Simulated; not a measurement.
# Cl: one candidate structure, part 2 of 4

Where does Cl go from the start given, omega type (P6/mmm, No. 191)?

DFT PBEsol, scalar-relativistic, plane waves, PAW. Earlier steps stand in the parts before.

### 3 Rough relaxation on the coarse mesh (candidate A)

input.yaml reads:

```yaml
crystal:
  lattice:
    - [5.7160103026, 0.0, 0.0]
    - [-2.8580051513, 4.9502101303, 0.0]
    - [0.0, 0.0, 3.5041628377]
  atoms:
    - { symbol: Cl, position: [0.0, 0.0, 0.0] }
    - { symbol: Cl, position: [0.3333333333, 0.6666666667, 0.5] }
    - { symbol: Cl, position: [0.6666666667, 0.3333333333, 0.5] }
basis:
  ecutwfc: 420
kpoints:
  mp_grid: { grid: [6, 6, 6] }
hamiltonian:
  xc: pbesol
scf:
  occupations: { method: gaussian, width: 0.1 }
  lower_state_search: "off"
output:
  forces: true
  stress: true
  eigenvalues: true
relax:
  adjacent_minimum: "off"
  f_tol: 0.04
  max_steps: 70
  cell: { stress_tol: 0.4 }
```

The program printed:

```text
Warning: RAYON_NUM_THREADS=1 ignored (pool sized by the plan → 1); use --threads N
Engine: dft, x86_64-unknown-linux-gnu
Pseudopotentials: kind: paw
Pseudopotential: Cl, paw, valence charge 7, recommended cutoff 420 eV (normal), Cl.paw
Functional definition: PBEsol
  exchange = pbesol_x
  correlation = pbesol_c
Crystal: 3 atoms, lattice volume = 99.152 Å³
Basis set: ecut = 420 eV, 1907 PW (Γ), exchange–correlation on 80×80×48 points (8 copies of the dense FFT grid, shifted against one another)
Bands: 15, of which v1, the nominal top of the filled ones, is band 11 counted from 1 (10 counted from 0)
Symmetry: 24 space group operations
Space group: P6/mmm (ITA 191), of the structure as read, at distance tolerance 4.6e-5 Å
k-points: 28 of 216
Non-local potential: Cl, projectors of the file, l = 0: 2, l = 1: 2, l = 2: 2
PAW form: soft (Blöchl's): semilocal exchange-correlation on the pseudo side does not see the compensation charge
PAW frozen core: Cl, regenerated for the run's functional, and the local potential with it (the file was generated under x = pbe(κ = 0.804, μ = 0.2195149727645171), c = pbe(β = 0.06672455060314922))
PAW one-centre angular grid: Cl, 110 points (default); XC on 64 Gauss nodes
Initial density: superposition of atomic densities (neutral atoms: chi_scale 0, normalization atom), corrected by the library's trained network
Initial wavefunctions: pseudopotential atomic-orbital guess
Functional: x = pbesol(κ = 0.804, μ = 0.12345679012345678), c = pbesol(β = 0.046)
SCF iter   1: F=—  HF=-3178.896770 eV  |F-HF|=—  |Δ(HF+E_count)|=         —  Δρ=1.32e-2  dr2=4.46e-1  ethr=1.77e-3  ⟨swp⟩=5.5  Hψ=2145  notcnv=0
preconditioner: auto → LDOS  [metal: Δε(μ)=0.003 eV  Ē_g=11.020 eV  σ=0.100 eV  W_gap=0.02  n_scr=8 (ndim 8)  ℏωp=17.1 eV  f_vac=0.018  D(μ)=9.40/eV (n_scr^D=112)  β→1.0]
SCF iter   2: F=—  HF=-3178.879385 eV  |F-HF|=—  |Δ(HF+E_count)|=   1.74e-2  Δρ=7.12e-3  dr2=3.56e-2  ethr=1.77e-3  ⟨swp⟩=1.8  Hψ=682  notcnv=0
SCF iter   3: F=—  HF=-3178.873919 eV  |F-HF|=—  |Δ(HF+E_count)|=   5.47e-3  Δρ=2.28e-3  dr2=6.09e-3  ethr=1.70e-4  ⟨swp⟩=1.0  Hψ=420  notcnv=0
SCF iter   4: F=—  HF=-3178.873441 eV  |F-HF|=—  |Δ(HF+E_count)|=   4.77e-4  Δρ=6.00e-4  dr2=4.65e-4  ethr=2.90e-5  ⟨swp⟩=1.0  Hψ=420  notcnv=0
SCF iter   5: F=—  HF=-3178.873510 eV  |F-HF|=—  |Δ(HF+E_count)|=   6.86e-5  Δρ=3.39e-4  dr2=1.82e-4  ethr=2.21e-6  ⟨swp⟩=1.0  Hψ=420  notcnv=0
SCF iter   6: F=—  HF=-3178.873522 eV  |F-HF|=—  |Δ(HF+E_count)|=   1.23e-5  Δρ=1.01e-4  dr2=2.79e-5  ethr=8.68e-7  ⟨swp⟩=2.0  Hψ=659  notcnv=0
SCF iter   7: F=—  HF=-3178.873513 eV  |F-HF|=—  |Δ(HF+E_count)|=   8.94e-6  Δρ=4.22e-5  dr2=4.97e-6  ethr=1.33e-7  ⟨swp⟩=1.9  Hψ=617  notcnv=0
SCF iter   8: F=—  HF=-3178.873513 eV  |F-HF|=—  |Δ(HF+E_count)|=   1.35e-7  Δρ=1.34e-5  dr2=4.96e-7  ethr=2.36e-8  ⟨swp⟩=1.0  Hψ=420  notcnv=0
SCF iter   9: F=-3178.873513 eV  HF=-3178.873513 eV  |F-HF|=6.23e-9  |Δ(HF+E_count)|=   1.07e-8  Δρ=1.70e-6  dr2=7.43e-9  ethr=4.76e-10  ⟨swp⟩=4.1  Hψ=1339  notcnv=0
SCF 1 converged in 9 iterations: F = -3178.873513 eV  dr2 = 7.43e-9
relax step   1: F+E_penalty+E_count = -3178.87351328 eV  Δ(F+E_penalty+E_count) = +0.000e0 eV  max|allowed force component| = 1.388e-17 eV/Å  Δτ_max = 0.0000 Å  P = -5.246 GPa  Ω = 99.152 Å³  (9 SCF iters, dr2 threshold 1.00e-7 eV, accepted)
Crystal: 3 atoms, lattice volume = 85.868 Å³
Basis set: ecut = 420 eV, 1673 PW (Γ), exchange–correlation on 80×80×48 points (8 copies of the dense FFT grid, shifted against one another)
Initial density: handed on by an earlier stage of this run
Initial wavefunctions: those handed on with the density
iter 1 solved again at ethr=8.57e-4 eV; its pass at ethr=3.10e-3 eV (dr2=1.80e-1 eV) is discarded
SCF iter   1: F=—  HF=-3179.352915 eV  |F-HF|=—  |Δ(HF+E_count)|=         —  Δρ=8.79e-3  dr2=1.80e-1  ethr=8.57e-4  ⟨swp⟩=1.0  Hψ=2865  notcnv=0
preconditioner: auto → none  [metal: Δε(μ)=0.050 eV  Ē_g=11.364 eV  σ=0.100 eV  W_gap=0.27  n_scr=8 (ndim 8)  ℏωp=18.4 eV  f_vac=0.000  D(μ)=7.36/eV (n_scr^D=70)]
SCF iter   2: F=—  HF=-3179.342906 eV  |F-HF|=—  |Δ(HF+E_count)|=   1.00e-2  Δρ=3.21e-3  dr2=2.65e-2  ethr=8.57e-4  ⟨swp⟩=1.0  Hψ=420  notcnv=0
SCF iter   3: F=—  HF=-3179.341584 eV  |F-HF|=—  |Δ(HF+E_count)|=   1.32e-3  Δρ=4.88e-4  dr2=3.46e-4  ethr=1.26e-4  ⟨swp⟩=1.0  Hψ=420  notcnv=0
SCF iter   4: F=—  HF=-3179.341672 eV  |F-HF|=—  |Δ(HF+E_count)|=   8.71e-5  Δρ=1.41e-4  dr2=6.75e-6  ethr=1.65e-6  ⟨swp⟩=1.0  Hψ=420  notcnv=0
SCF iter   5: F=—  HF=-3179.341695 eV  |F-HF|=—  |Δ(HF+E_count)|=   2.34e-5  Δρ=5.44e-5  dr2=2.42e-6  ethr=3.22e-8  ⟨swp⟩=2.1  Hψ=682  notcnv=0
SCF iter   6: F=-3179.341695 eV  HF=-3179.341696 eV  |F-HF|=9.31e-8  |Δ(HF+E_count)|=   5.17e-7  Δρ=8.22e-6  dr2=1.10e-7  ethr=1.43e-9  ⟨swp⟩=3.8  Hψ=2014  notcnv=0
SCF 2 converged in 6 iterations: F = -3179.341695 eV  dr2 = 1.10e-7
relax step   2: F+E_penalty+E_count = -3179.34169541 eV  Δ(F+E_penalty+E_count) = -4.682e-1 eV  max|allowed force component| = 3.701e-17 eV/Å  Δτ_max = 0.0000 Å  P = -5.966 GPa  Ω = 85.868 Å³  energy of the carried Pulay correction = +6.760e-5 eV  (6 SCF iters, dr2 threshold 3.00e-7 eV, accepted)
Crystal: 3 atoms, lattice volume = 73.418 Å³
Basis set: ecut = 420 eV, 1421 PW (Γ), exchange–correlation on 80×80×48 points (8 copies of the dense FFT grid, shifted against one another)
iter 1 solved again at ethr=6.08e-4 eV; its pass at ethr=3.10e-3 eV (dr2=1.28e-1 eV) is discarded
SCF iter   1: F=—  HF=-3179.813919 eV  |F-HF|=—  |Δ(HF+E_count)|=         —  Δρ=8.29e-3  dr2=1.28e-1  ethr=6.08e-4  ⟨swp⟩=1.0  Hψ=2838  notcnv=0
preconditioner: auto → none  [metal: Δε(μ)=0.061 eV  Ē_g=11.757 eV  σ=0.100 eV  W_gap=0.33  n_scr=8 (ndim 8)  ℏωp=19.9 eV  f_vac=0.000  D(μ)=4.89/eV (n_scr^D=56)]
SCF iter   2: F=—  HF=-3179.804523 eV  |F-HF|=—  |Δ(HF+E_count)|=   9.40e-3  Δρ=3.07e-3  dr2=2.05e-2  ethr=6.08e-4  ⟨swp⟩=1.0  Hψ=420  notcnv=0
SCF iter   3: F=—  HF=-3179.803049 eV  |F-HF|=—  |Δ(HF+E_count)|=   1.47e-3  Δρ=3.40e-4  dr2=1.08e-4  ethr=9.75e-5  ⟨swp⟩=1.0  Hψ=420  notcnv=0
SCF iter   4: F=—  HF=-3179.803094 eV  |F-HF|=—  |Δ(HF+E_count)|=   4.47e-5  Δρ=8.72e-5  dr2=3.15e-6  ethr=5.15e-7  ⟨swp⟩=1.8  Hψ=524  notcnv=0
iter 5 did not close the SCF: its close was put off for the readings that it lacked (scf_convergence_deferred on its scf_iter line)
SCF iter   5: F=-3179.803101 eV  HF=-3179.803101 eV  |F-HF|=1.03e-8  |Δ(HF+E_count)|=   7.10e-6  Δρ=2.01e-5  dr2=1.84e-7  ethr=1.50e-8  ⟨swp⟩=2.0  Hψ=651  notcnv=0
SCF iter   6: F=-3179.803101 eV  HF=-3179.803101 eV  |F-HF|=2.69e-9  |Δ(HF+E_count)|=   6.42e-8  Δρ=2.65e-6  dr2=3.88e-9  ethr=8.77e-10  ⟨swp⟩=2.8  Hψ=1586  notcnv=0
SCF 3 converged in 6 iterations: F = -3179.803101 eV  dr2 = 3.88e-9
relax step   3: F+E_penalty+E_count = -3179.80310107 eV  Δ(F+E_penalty+E_count) = -4.614e-1 eV  max|allowed force component| = 3.701e-17 eV/Å  Δτ_max = 0.0000 Å  P = -5.610 GPa  Ω = 73.418 Å³  energy of the carried Pulay correction = +1.405e-4 eV  (6 SCF iters, dr2 threshold 3.00e-7 eV, accepted)
Crystal: 3 atoms, lattice volume = 62.272 Å³
Basis set: ecut = 420 eV, 1193 PW (Γ), exchange–correlation on 80×80×48 points (8 copies of the dense FFT grid, shifted against one another)
iter 1 solved again at ethr=3.71e-4 eV; its pass at ethr=3.10e-3 eV (dr2=7.79e-2 eV) is discarded
SCF iter   1: F=—  HF=-3180.118736 eV  |F-HF|=—  |Δ(HF+E_count)|=         —  Δρ=7.34e-3  dr2=7.82e-2  ethr=3.71e-4  ⟨swp⟩=1.0  Hψ=2749  notcnv=0
preconditioner: auto → none  [metal: Δε(μ)=0.060 eV  Ē_g=12.195 eV  σ=0.100 eV  W_gap=0.32  n_scr=8 (ndim 8)  ℏωp=21.6 eV  f_vac=0.000  D(μ)=3.37/eV (n_scr^D=32)]
SCF iter   2: F=—  HF=-3180.111099 eV  |F-HF|=—  |Δ(HF+E_count)|=   7.64e-3  Δρ=2.67e-3  dr2=1.23e-2  ethr=3.71e-4  ⟨swp⟩=1.0  Hψ=420  notcnv=0
SCF iter   3: F=—  HF=-3180.109883 eV  |F-HF|=—  |Δ(HF+E_count)|=   1.22e-3  Δρ=3.56e-4  dr2=9.72e-5  ethr=5.88e-5  ⟨swp⟩=1.0  Hψ=420  notcnv=0
SCF iter   4: F=—  HF=-3180.109900 eV  |F-HF|=—  |Δ(HF+E_count)|=   1.69e-5  Δρ=5.83e-5  dr2=2.56e-6  ethr=4.63e-7  ⟨swp⟩=2.2  Hψ=632  notcnv=0
iter 5 did not close the SCF: its close was put off for the readings that it lacked (scf_convergence_deferred on its scf_iter line)
SCF iter   5: F=-3180.109901 eV  HF=-3180.109901 eV  |F-HF|=1.83e-7  |Δ(HF+E_count)|=   8.13e-7  Δρ=1.65e-5  dr2=8.31e-8  ethr=1.22e-8  ⟨swp⟩=2.0  Hψ=638  notcnv=0
SCF iter   6: F=-3180.109901 eV  HF=-3180.109901 eV  |F-HF|=4.85e-10  |Δ(HF+E_count)|=   2.29e-7  Δρ=1.92e-6  dr2=2.06e-9  ethr=3.95e-10  ⟨swp⟩=2.3  Hψ=1582  notcnv=0
SCF 4 converged in 6 iterations: F = -3180.109901 eV  dr2 = 2.06e-9
relax step   4: F+E_penalty+E_count = -3180.10990141 eV  Δ(F+E_penalty+E_count) = -3.068e-1 eV  max|allowed force component| = 5.551e-17 eV/Å  Δτ_max = 0.0000 Å  P = -2.479 GPa  Ω = 62.272 Å³  energy of the carried Pulay correction = +2.152e-4 eV  (6 SCF iters, dr2 threshold 3.00e-7 eV, accepted)
Crystal: 3 atoms, lattice volume = 55.611 Å³
Basis set: ecut = 420 eV, 1095 PW (Γ), exchange–correlation on 80×80×48 points (8 copies of the dense FFT grid, shifted against one another)
iter 1 solved again at ethr=1.12e-4 eV; its pass at ethr=3.10e-3 eV (dr2=2.35e-2 eV) is discarded
SCF iter   1: F=—  HF=-3180.124268 eV  |F-HF|=—  |Δ(HF+E_count)|=         —  Δρ=4.39e-3  dr2=2.31e-2  ethr=1.12e-4  ⟨swp⟩=1.0  Hψ=2760  notcnv=0
preconditioner: auto → none  [metal: Δε(μ)=0.054 eV  Ē_g=12.475 eV  σ=0.100 eV  W_gap=0.29  n_scr=8 (ndim 8)  ℏωp=22.8 eV  f_vac=0.000  D(μ)=3.12/eV (n_scr^D=32)]
SCF iter   2: F=—  HF=-3180.121473 eV  |F-HF|=—  |Δ(HF+E_count)|=   2.80e-3  Δρ=1.60e-3  dr2=3.67e-3  ethr=1.10e-4  ⟨swp⟩=1.0  Hψ=420  notcnv=0
SCF iter   3: F=—  HF=-3180.121046 eV  |F-HF|=—  |Δ(HF+E_count)|=   4.27e-4  Δρ=2.68e-4  dr2=6.62e-5  ethr=1.75e-5  ⟨swp⟩=1.0  Hψ=420  notcnv=0
SCF iter   4: F=—  HF=-3180.121048 eV  |F-HF|=—  |Δ(HF+E_count)|=   2.15e-6  Δρ=2.45e-5  dr2=2.12e-7  ethr=3.15e-7  ⟨swp⟩=1.8  Hψ=493  notcnv=0
iter 5 did not close the SCF: its close was put off for the readings that it lacked (scf_convergence_deferred on its scf_iter line)
SCF iter   5: F=-3180.121048 eV  HF=-3180.121048 eV  |F-HF|=2.71e-8  |Δ(HF+E_count)|=   3.03e-7  Δρ=6.19e-6  dr2=5.37e-9  ethr=1.01e-9  ⟨swp⟩=2.4  Hψ=720  notcnv=0
SCF iter   6: F=-3180.121048 eV  HF=-3180.121048 eV  |F-HF|=1.18e-10  |Δ(HF+E_count)|=   2.87e-8  Δρ=9.64e-7  dr2=5.33e-10  ethr=2.56e-11  ⟨swp⟩=1.0  Hψ=1246  notcnv=0
SCF 5 converged in 6 iterations: F = -3180.121048 eV  dr2 = 5.33e-10
relax step   5: F+E_penalty+E_count = -3180.12104807 eV  Δ(F+E_penalty+E_count) = -1.115e-2 eV  max|allowed force component| = 1.295e-16 eV/Å  Δτ_max = 0.0000 Å  P = +2.544 GPa  Ω = 55.611 Å³  energy of the carried Pulay correction = +2.649e-4 eV  (6 SCF iters, dr2 threshold 3.00e-7 eV, accepted)
Crystal: 3 atoms, lattice volume = 58.356 Å³
Basis set: ecut = 420 eV, 1137 PW (Γ), exchange–correlation on 80×80×48 points (8 copies of the dense FFT grid, shifted against one another)
iter 1 solved again at ethr=2.76e-5 eV; its pass at ethr=3.10e-3 eV (dr2=5.80e-3 eV) is discarded
SCF iter   1: F=—  HF=-3180.142829 eV  |F-HF|=—  |Δ(HF+E_count)|=         —  Δρ=2.14e-3  dr2=5.81e-3  ethr=2.76e-5  ⟨swp⟩=1.0  Hψ=2578  notcnv=0
preconditioner: auto → none  [metal: Δε(μ)=0.027 eV  Ē_g=12.297 eV  σ=0.100 eV  W_gap=0.15  n_scr=8 (ndim 8)  ℏωp=22.3 eV  f_vac=0.000  D(μ)=3.79/eV (n_scr^D=44)]
SCF iter   2: F=—  HF=-3180.142189 eV  |F-HF|=—  |Δ(HF+E_count)|=   6.39e-4  Δρ=7.82e-4  dr2=9.52e-4  ethr=2.76e-5  ⟨swp⟩=1.0  Hψ=420  notcnv=0
SCF iter   3: F=—  HF=-3180.142093 eV  |F-HF|=—  |Δ(HF+E_count)|=   9.62e-5  Δρ=1.60e-4  dr2=3.15e-5  ethr=4.53e-6  ⟨swp⟩=1.0  Hψ=420  notcnv=0
SCF iter   4: F=—  HF=-3180.142081 eV  |F-HF|=—  |Δ(HF+E_count)|=   1.21e-5  Δρ=1.67e-5  dr2=1.01e-7  ethr=1.50e-7  ⟨swp⟩=1.0  Hψ=420  notcnv=0
iter 5 did not close the SCF: its close was put off for the readings that it lacked (scf_convergence_deferred on its scf_iter line)
SCF iter   5: F=-3180.142081 eV  HF=-3180.142081 eV  |F-HF|=1.65e-8  |Δ(HF+E_count)|=   1.62e-7  Δρ=5.12e-6  dr2=5.04e-9  ethr=4.81e-10  ⟨swp⟩=2.2  Hψ=676  notcnv=0
SCF iter   6: F=-3180.142081 eV  HF=-3180.142081 eV  |F-HF|=1.09e-9  |Δ(HF+E_count)|=   1.82e-8  Δρ=1.20e-6  dr2=1.39e-9  ethr=2.40e-11  ⟨swp⟩=1.1  Hψ=1264  notcnv=0
SCF 6 converged in 6 iterations: F = -3180.142081 eV  dr2 = 1.39e-9
relax step   6: F+E_penalty+E_count = -3180.14208138 eV  Δ(F+E_penalty+E_count) = -2.103e-2 eV  max|allowed force component| = 1.295e-16 eV/Å  Δτ_max = 0.0000 Å  P = +0.032 GPa  Ω = 58.356 Å³  energy of the carried Pulay correction = +2.440e-4 eV  (6 SCF iters, dr2 threshold 3.00e-7 eV, accepted)
Basis set: ecut = 420 eV, 1137 PW (Γ), exchange–correlation on 72×72×40 points (8 copies of the dense FFT grid, shifted against one another)
Initial wavefunctions: pseudopotential atomic-orbital guess (no wavefunctions were taken with the density)
iter 1 solved again at ethr=1.24e-7 eV; its pass at ethr=3.10e-3 eV (dr2=2.61e-5 eV) is discarded
SCF iter   1: F=—  HF=-3180.141342 eV  |F-HF|=—  |Δ(HF+E_count)|=         —  Δρ=2.31e-4  dr2=2.92e-6  ethr=1.24e-7  ⟨swp⟩=3.4  Hψ=3420  notcnv=0
preconditioner: auto → none  [metal: Δε(μ)=0.029 eV  Ē_g=12.354 eV  σ=0.100 eV  W_gap=0.16  n_scr=8 (ndim 8)  ℏωp=22.3 eV  f_vac=0.000  D(μ)=3.68/eV (n_scr^D=32)]
SCF iter   2: F=—  HF=-3180.141345 eV  |F-HF|=—  |Δ(HF+E_count)|=   3.40e-6  Δρ=1.15e-4  dr2=7.16e-7  ethr=1.39e-8  ⟨swp⟩=1.2  Hψ=477  notcnv=0
SCF iter   3: F=—  HF=-3180.141342 eV  |F-HF|=—  |Δ(HF+E_count)|=   3.48e-6  Δρ=1.60e-6  dr2=2.79e-10  ethr=3.41e-9  ⟨swp⟩=2.0  Hψ=712  notcnv=0
iter 4 did not close the SCF: its close was put off for the readings that it lacked (scf_convergence_deferred on its scf_iter line)
SCF iter   4: F=-3180.141342 eV  HF=-3180.141342 eV  |F-HF|=2.32e-11  |Δ(HF+E_count)|=  7.07e-10  Δρ=3.31e-7  dr2=2.01e-11  ethr=1.33e-12  ⟨swp⟩=2.1  Hψ=705  notcnv=0
iter 5 did not close the SCF: its close was put off for the readings that it lacked (scf_convergence_deferred on its scf_iter line)
SCF iter   5: F=-3180.141342 eV  HF=-3180.141342 eV  |F-HF|=4.55e-13  |Δ(HF+E_count)|=  2.77e-11  Δρ=4.72e-8  dr2=3.00e-13  ethr=1.00e-12  ⟨swp⟩=1.0  Hψ=420  notcnv=0
iter 6 did not close the SCF: its close was put off for the readings that it lacked (scf_convergence_deferred on its scf_iter line)
SCF iter   6: F=-3180.141342 eV  HF=-3180.141342 eV  |F-HF|=4.55e-13  |Δ(HF+E_count)|=  9.09e-13  Δρ=5.97e-9  dr2=2.06e-14  ethr=1.00e-12  ⟨swp⟩=1.0  Hψ=420  notcnv=0
iter 7 did not close the SCF: its close was put off for the readings that it lacked (scf_convergence_deferred on its scf_iter line)
SCF iter   7: F=-3180.141342 eV  HF=-3180.141342 eV  |F-HF|=9.09e-13  |Δ(HF+E_count)|=    0.00e0  Δρ=2.53e-9  dr2=3.41e-15  ethr=1.00e-12  ⟨swp⟩=1.0  Hψ=420  notcnv=0
SCF iter   8: F=-3180.141342 eV  HF=-3180.141342 eV  |F-HF|=9.09e-13  |Δ(HF+E_count)|=  9.09e-13  Δρ=2.32e-10  dr2=4.02e-17  ethr=1.00e-12  ⟨swp⟩=1.0  Hψ=952  notcnv=0
SCF 7 converged in 8 iterations: F = -3180.141342 eV  dr2 = 4.02e-17
relax step   7: F+E_penalty+E_count = -3180.14134196 eV  Δ(F+E_penalty+E_count) = +7.394e-4 eV  max|allowed force component| = 1.110e-16 eV/Å  Δτ_max = 0.0000 Å  P = +0.033 GPa  Ω = 58.356 Å³  stress off target by 1.15e-1 GPa  SCF on the basis re-selected at this cell (its energy is not comparable with the rows above)  (8 SCF iters)
basis re-selected at this cell: Δ(F+E_penalty+E_count) = +7.394e-4 eV, ΔP = +0.001 GPa vs the last step (what re-selecting the basis moved, of the pressure what is left beyond the Pulay correction that the steps carried, after the strain that the cell walked since its last selection, with what the two solves' SCF thresholds leave and, on support functions, any second-order correction that the steps lacked; it is no measure of the basis error at this ecutwfc). The dense FFT grid was sized anew with the basis: this SCF ran on 36×36×20 points, the steps before it on 40×40×24, so part of this shift can come from that change (see relax.cell in the input reference). This SCF's stress stands 1.15e-1 GPa from its target on what of the cell is left free (relax.cell.stress_tol is 4.00e-1 GPa) and its largest allowed force component is 1.11e-16 eV/Å (relax.f_tol is 4.00e-2 eV/Å): within both
SCF converged after 8 iterations
Free energy (F): -3180.141342 eV
Harris-Foulkes:  -3180.141342 eV  (|F-HF|=9.09e-13)
Internal energy: -3180.122961 eV  (E = F + TS)
E sigma→0 (E₀):  -3180.132152 eV
Entropy (-TS):   -0.018381 eV (-6.127 meV/atom)
Fermi energy:    4.373508 eV
--- Per-component energies (eV) ---
  E_band       = -26.764633
  E_kinetic    = 474.971956
  E_local      = -501.146273  (includes V_loc(G=0)·N_el)
  E_nonlocal   = 87.457987
  E_hartree    = 130.059237
  E_xc         = -313.526130
  E_vxc        = -358.371986  (∫ρ·V_xc dr)
  E_paw        = -1923.443974  (= ΣΔE_a)
  E_vpaw       = 10.204917  (= ΣTr[D̂ρ^β])
  E_aug_tail   = 0.000292  (compensation charges beyond the density's cutoff)
  E_ewald      = -1134.731352
  E_core_change = 0.235296  (= ΣΔE_core)
  E_smearing   = -0.018381  (= −TS)
  E_closure    = 0.000000  (closes the sum)
  Σ components = -3180.141342   (vs F -3180.141342, Δ=0.00e0)
--- Forces (eV/Å), atoms counted from 1 ---
  atom   1  Cl    -0.00000000     0.00000000     0.00000000
  atom   2  Cl     0.00000000    -0.00000000    -0.00000000
  atom   3  Cl     0.00000000     0.00000000     0.00000000
  max |Σ_I F_I| component: 1.39e-17 eV/Å
--- Stress (GPa, compression-positive) ---
        0.107572      -0.000000      -0.000000
       -0.000000       0.107572      -0.000000
       -0.000000      -0.000000      -0.115030
  P = ⅓ Tr σ = 0.0334 GPa (0.334 kbar)
--- Band table (eV; the first three rows and the last of 28) ---
  k-point 0: bands = ["-11.7576", "-9.2593", "-9.0876", "0.1679", "0.1679", "0.9653", "0.9653", "3.5744", "5.0955", "5.2589", "5.2589", "5.4023", "12.8376", "14.7176", "17.1399"]
  k-point 1: bands = ["-11.4982", "-9.0786", "-8.9817", "0.3695", "0.3695", "1.2767", "1.2767", "2.2746", "4.0484", "4.1401", "5.1080", "5.1080", "14.8262", "15.2573", "15.2573"]
  k-point 2: bands = ["-10.8567", "-8.8381", "-8.6762", "0.4821", "0.8228", "0.8228", "2.0434", "2.1379", "2.1379", "2.3238", "4.5274", "4.5274", "12.7624", "12.7624", "15.1626"]
  k-point 27: bands = ["-9.5288", "-9.5288", "-8.7839", "-0.7638", "0.0099", "0.0099", "2.4347", "2.5898", "2.5898", "3.7468", "3.7468", "4.9750", "11.9767", "15.4413", "15.4413"]
--- Relaxed structure (6 steps of the walk, 6 accepted, 1 SCFs on fresh bases) ---
  F+E_penalty+E_count = -3180.14134196 eV   max|allowed force component| = 1.110e-16 eV/Å   (the final SCF, on the basis selected at the relaxed cell)
  cell:  # Å, volume = 58.3559 Å³
    - [4.792450388831852, 1.161772989963349e-34, 1.0782451247446336e-32]
    - [-2.396225194415926, 4.150383783104995, -5.9405124881558583e-33]
    - [8.943091917089239e-33, -3.888300833517061e-34, 2.9338589007289917]
  atoms:
    - { symbol: Cl, position: [-1.3557010034778393e-34, 8.112176197499566e-35, 1.6774616239837865e-34] }
    - { symbol: Cl, position: [0.33333333333333337, 0.6666666666666667, 0.5] }
    - { symbol: Cl, position: [0.6666666666666666, 0.33333333333333337, 0.5] }
```

Run time: 12 s. Hardware: 1 thread of an x86-64 CPU, shared host; peak memory 0.43 GiB.

Step by step:

| step | E - E(step 1) (eV/cell) | largest force component (eV/Å) | pressure (GPa) | volume (Å³) |
| --- | --- | --- | --- | --- |
| 1 | 0.0000 | 0.0000 | -5.25 | 99.15 |
| 2 | -0.4682 | 0.0000 | -5.97 | 85.87 |
| 3 | -0.9296 | 0.0000 | -5.61 | 73.42 |
| 4 | -1.2364 | 0.0000 | -2.48 | 62.27 |
| 5 | -1.2475 | 0.0000 | 2.54 | 55.61 |
| 6 | -1.2686 | 0.0000 | 0.03 | 58.36 |
| 7 | -1.2678 | 0.0000 | 0.03 | 58.36 |

Step 1 is the start. Step 7 repeats the geometry before it on a plane-wave basis chosen anew for that cell, so its energy need not be comparable with the rows above.

|  | before | after | change |
| --- | --- | --- | --- |
| a (Å) | 5.716 | 4.792 | -16.2 % |
| b (Å) | 5.716 | 4.792 | -16.2 % |
| c (Å) | 3.504 | 2.934 | -16.3 % |
| volume (Å³/atom) | 33.05 | 19.45 | -41.1 % |
| shortest distance (Å) | 3.300 | 2.767 | -16.2 % |
| space group (0.01 Å) | P6/mmm | P6/mmm | same |

Forces and stress were held to the start's 24 operations: a distortion of lower symmetry was not tested.

[end of part 2 of 4]
